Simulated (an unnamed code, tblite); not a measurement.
# BiPbO$_{2}$F with GFN1-xTB from a Python script

These are simulated results from tblite 0.8.0, not measurements. The cell began as a database structure and was relaxed with r2SCAN+rVV10 in plane waves (unnamed code). It may be hypothetical. All runs are without spin polarisation.

The symmetry is P3m1 (No. 156, trigonal); conventional cell a = 3.955 Å, c = 6.118 Å, 16.57 Å³ an atom. Around Bi lie 4 O at 2.15–2.35 Å and 3 F at 2.65 Å; around Pb lie 4 O at 2.38–2.41 Å and 3 F at 2.94 Å; around O lie 3 Bi at 2.35 Å and 1 Pb at 2.38 Å; around O lie 1 Bi at 2.15 Å and 3 Pb at 2.41 Å; around F lie 3 Bi at 2.65 Å and 3 Pb at 2.94 Å.

tblite solves periodic systems at the zone centre alone, so the script builds a cluster of 3×3×2 conventional cells (90 atoms), which folds in a coarse mesh of k points.

run.py reads:

```python
import json
from ase import Atoms
from ase.build import make_supercell
from ase.units import Bohr, GPa, Hartree
from tblite.interface import Calculator

atoms = Atoms(['Bi', 'Pb', 'O', 'O', 'F'],
              cell=[[3.42502389, -1.97750039, 0.02974549], [3.42502389, 1.97750039, 0.02974549], [-0.05313996, 0.0, 6.11733945]],
              scaled_positions=[[0.705010699, 0.705010699, 0.290582961], [0.371678777, 0.371678777, 0.767814458], [0.371678016, 0.371678016, 0.377978898], [0.705010456, 0.705010456, 0.641605483], [0.038345052, 0.038345052, 0.0713182]],
              pbc=True)
cluster = make_supercell(atoms, [[3, -3, 0], [-3, 0, 0], [0, 0, -2]])
calc = Calculator('GFN1-xTB', cluster.numbers, cluster.positions / Bohr, lattice=cluster.cell[:] / Bohr, periodic=cluster.pbc)
calc.set('temperature', 0.02 / Hartree)
calc.set('max-iter', 150)
res = calc.singlepoint()
levels = res.get('orbital-energies') * Hartree
nv = round(res.get('orbital-occupations').sum() / 2)
cells = len(cluster) // len(atoms)
out = {'energy_per_cell': res.get('energy') * Hartree / cells, 'homo': levels[nv - 1], 'lumo': levels[nv],
       'stress': (-res.get('virial') * Hartree / cluster.get_volume() / GPa).tolist(), 'charges': res.get('charges')[:len(atoms)].tolist(), 'electrons': 2 * nv / cells}
json.dump(out, open('results.json', 'w'))
for key, value in out.items():
    print(key, value)
```

Command: `python run.py`.

What it printed:

```
------------------------------------------------------------
  cycle        total energy    energy error   density error
------------------------------------------------------------
      1     -299.3848905369  -2.9891792E+02   1.3138102E+00
      2     -320.7318256082  -2.1346935E+01   6.1851370E-01
      3     -327.5200580339  -6.7882324E+00   4.5530198E-01
      4     -331.9983372417  -4.4782792E+00   1.3647743E-01
      5     -323.4382738595   8.5600634E+00   6.1320946E-01
      6     -332.3809880787  -8.9427142E+00   6.3809925E-02
      7     -332.4243157183  -4.3327640E-02   3.6430288E-02
      8     -332.4420576556  -1.7741937E-02   2.6297948E-02
      9     -332.4583458457  -1.6288190E-02   7.4236137E-03
     10     -332.4595645261  -1.2186804E-03   2.2039203E-03
     11     -332.4596521982  -8.7672109E-05   9.3866719E-04
     12     -332.4596646068  -1.2408671E-05   5.4661549E-04
     13     -332.4596717025  -7.0956308E-06   7.1570719E-05
     14     -332.4596718199  -1.1740116E-07   9.2115968E-06
------------------------------------------------------------

energy_per_cell -502.59380374582787
homo -15.661236850922084
lumo -11.970215186672931
stress [[-5.9830218755775615, -0.001075459064106203, -0.014312010362158983], [-0.0010754590641062142, -5.981594036556357, -2.1201759047992042e-05], [-0.014312010362159087, -2.1201759047910103e-05, -4.33395209500109]]
charges [1.0030976287068445, 0.5571529003280891, -0.5542594878241198, -0.4932857123114496, -0.5127023985208377]
electrons 28.0
```

The cycle table is in hartree for the whole cluster, and the lines after it are in eV (the energy for one cell). The printed stress is in GPa and positive in compression, and the pressure is its mean diagonal.

GFN1-xTB gives a gap of 3.69 eV. On the same cell, plane-wave PBE (unnamed code, 12×12×4 k points and the special points) gives a gap of 2.14 eV and r2SCAN a gap of 2.55 eV; on shared hosts these took about 39 and 89 core-seconds on the 5-atom cell. Spin-orbit coupling, left out in all these runs, can cut or reorder the gap by tenths of an eV, up to about 1 eV with Pb or Bi. xTB was fitted to molecules, so gaps, charges and pressures of solids can be far off, and the gap also depends on the size of the cluster.

The same script was run on cells scaled at fixed shape and fractional coordinates:

```
volume (Å³/atom)  energy (meV/atom)  pressure (GPa, positive in compression)  gap (eV)
           14.59               25.3                                    11.53      4.31
           15.58              -13.4                                     1.53      4.00
           16.57                0.0                                    -5.43      3.69
           17.57               49.9                                   -10.38      3.39
           18.56              125.3                                   -13.82      3.09
```

A Birch-Murnaghan fit puts the minimum at 15.77 Å³/atom, 4.8 % below the given cell, with a bulk modulus of 123 GPa at fixed shape.

xTB was fitted mostly to molecules, and a small cluster samples few k points, so gaps, pressures and kinks along a curve can be far from a solid's.

No spin-orbit coupling is included; it can move band edges with weight on the heavy atoms by tenths of an eV.
